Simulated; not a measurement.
**TaCuN2: a trial structure relaxed**

Where does TaCuN2 go from the start given, structure reported for this formula (R-3m, No. 166)?

Computed with an electronic-structure code (DFT PBE, scalar-relativistic, plane waves, PAW, unless a step's input says otherwise).

### Step 1. The system as given

The structure is trigonal, space group R-3m (No. 166). Conventional cell: a = 3.136 Å, b = 3.136 Å, c = 17.438 Å, α = 90.00°, β = 90.00°, γ = 120.00°. Ta (site symmetry -3m) has 6 N at 1.99 Å in its first shell of neighbours. Around Cu (site symmetry -3m) lie 2 N at 2.08 Å. Around N (site symmetry 3m) lie 3 Ta at 1.99 Å and 1 Cu at 2.08 Å.

Structure file:

```cif
data_structure
_symmetry_space_group_name_H-M 'R-3m:H'
_symmetry_Int_Tables_number 166
_cell_length_a 3.1360
_cell_length_b 3.1360
_cell_length_c 17.4380
_cell_angle_alpha 90.000
_cell_angle_beta 90.000
_cell_angle_gamma 120.000
_cell_volume 148.52
loop_
_atom_site_label
_atom_site_type_symbol
_atom_site_symmetry_multiplicity
_atom_site_Wyckoff_symbol
_atom_site_fract_x
_atom_site_fract_y
_atom_site_fract_z
_atom_site_occupancy
Ta1 Ta 3 b 0.33333 0.66667 0.16667 1
Cu1 Cu 3 a 0.00000 0.00000 0.00000 1
N1 N 6 c 0.00000 0.00000 0.11900 1
```

### Step 2. Quick check of gap, pressure and forces

Input file input.yaml:

```yaml
crystal:
  lattice:
    - [1.5680009383, 0.9052857638, 5.81267]
    - [-1.5680009383, 0.9052857638, 5.81267]
    - [0.0, -1.8105715276, 5.81267]
  atoms:
    - { symbol: Ta, position: [0.5, 0.5, 0.5] }
    - { symbol: Cu, position: [0.0, 0.0, 0.0], spin: 1.0 }
    - { symbol: "N", position: [0.119, 0.119, 0.119] }
    - { symbol: "N", position: [0.881, 0.881, 0.881] }
basis:
  ecutwfc: 420
kpoints:
  mp_grid: { grid: [6, 6, 6] }
hamiltonian:
  xc: pbe
scf:
  occupations: { method: gaussian, width: 0.1 }
  lower_state_search: "off"
output:
  forces: true
  stress: true
  eigenvalues: true
  populations: true
magnetization:
  spin_polarized: true
```

Command:

```console
$ dft run input.yaml --threads 1 --pin off --max-ram 2560MiB --backend cpu --events-out ev --progress --plain --runs-dir out
```

The program printed, shortened:

```text
Warning: RAYON_NUM_THREADS=1 ignored (pool sized by the plan → 1); use --threads N
[...]
Pseudopotentials: kind: paw
Pseudopotential: Ta, paw, valence charge 13, recommended cutoff 420 eV (normal), Ta.paw
Pseudopotential: Cu, paw, valence charge 19, recommended cutoff 420 eV (normal), Cu.paw
Pseudopotential: N, paw, valence charge 5, recommended cutoff 420 eV (normal), N.paw
Functional definition: PBE
[...]
Crystal: 4 atoms, lattice volume = 49.506 Å³
Basis set: ecut = 420 eV, 973 PW (Γ), FFT grids on a1−a3, a2−a3, a3, exchange–correlation on 48×48×90 points (8 copies of the dense FFT grid, shifted against one another)
Bands: 26, of which v1, the nominal top of the filled ones, is band 21 counted from 1 (20 counted from 0)
Symmetry: 12 space group operations
Space group: R-3m (ITA 166), of the structure as read, at distance tolerance 3.7e-5 Å
[...]
WARN: the starting moments were not kept: the SCF closed with an absolute magnetisation of 5.5e-6 μB, where they sum to 1 μB in size (1 site). That is at most 0.1 of that sum. Measured as dr2_m measures the in/out step, that magnetisation stands 5.5e-12 eV from none, at or under the [...]
Free energy (F): -17325.990560 eV
[...]
E sigma→0 (E₀):  -17325.990560 eV
Fermi energy:    13.324772 eV
[...]
--- Forces (eV/Å), atoms counted from 1 ---
  atom   1  Ta     0.00000000     0.00000000     0.00000000
  atom   2  Cu    -0.00000000     0.00000000    -0.00000000
  atom   3  N      0.00000000    -0.00000000    -6.58003194
  atom   4  N     -0.00000000     0.00000000     6.58003194
[...]
--- Stress (GPa, compression-positive) ---
       31.883723       0.000000       0.000000
       -0.000000      31.883723       0.000000
        0.000000       0.000000       9.354609
  P = ⅓ Tr σ = 24.3740 GPa (243.740 kbar)
--- Band table (eV; the first three rows and the last of 64) ---
[... band rows left out ...]
[...]
--- Löwdin populations: 4 sites ---
  site symbol       q [e]    m [muB]
     0     Ta     11.6570    -0.0000
     1     Cu     18.4742    -0.0000
     2      N      5.8484     0.0000
     3      N      5.8484     0.0000
  spilling = 0.004095 (of n_electrons = 42.000000)
```

Run time: 11 s. Hardware: 1 thread of Arm Neoverse V1, shared host; peak memory 0.37 GiB.

Per atom:

```tsv
atom	Löwdin electrons
Ta1	11.66
Cu2	18.47
N3	5.85
N4	5.85
```

The Löwdin counts miss 0.17 of the 42 electrons, which the atomic orbitals do not span, so they are no charges.

Read-out: pressure 24.4 GPa, largest force 6.58 eV/Å, gap on this mesh 0.97 eV. With stress or forces this large, a rough relaxation on a coarse mesh goes ahead of the careful one.

(Part 1 of 3 ends here.)
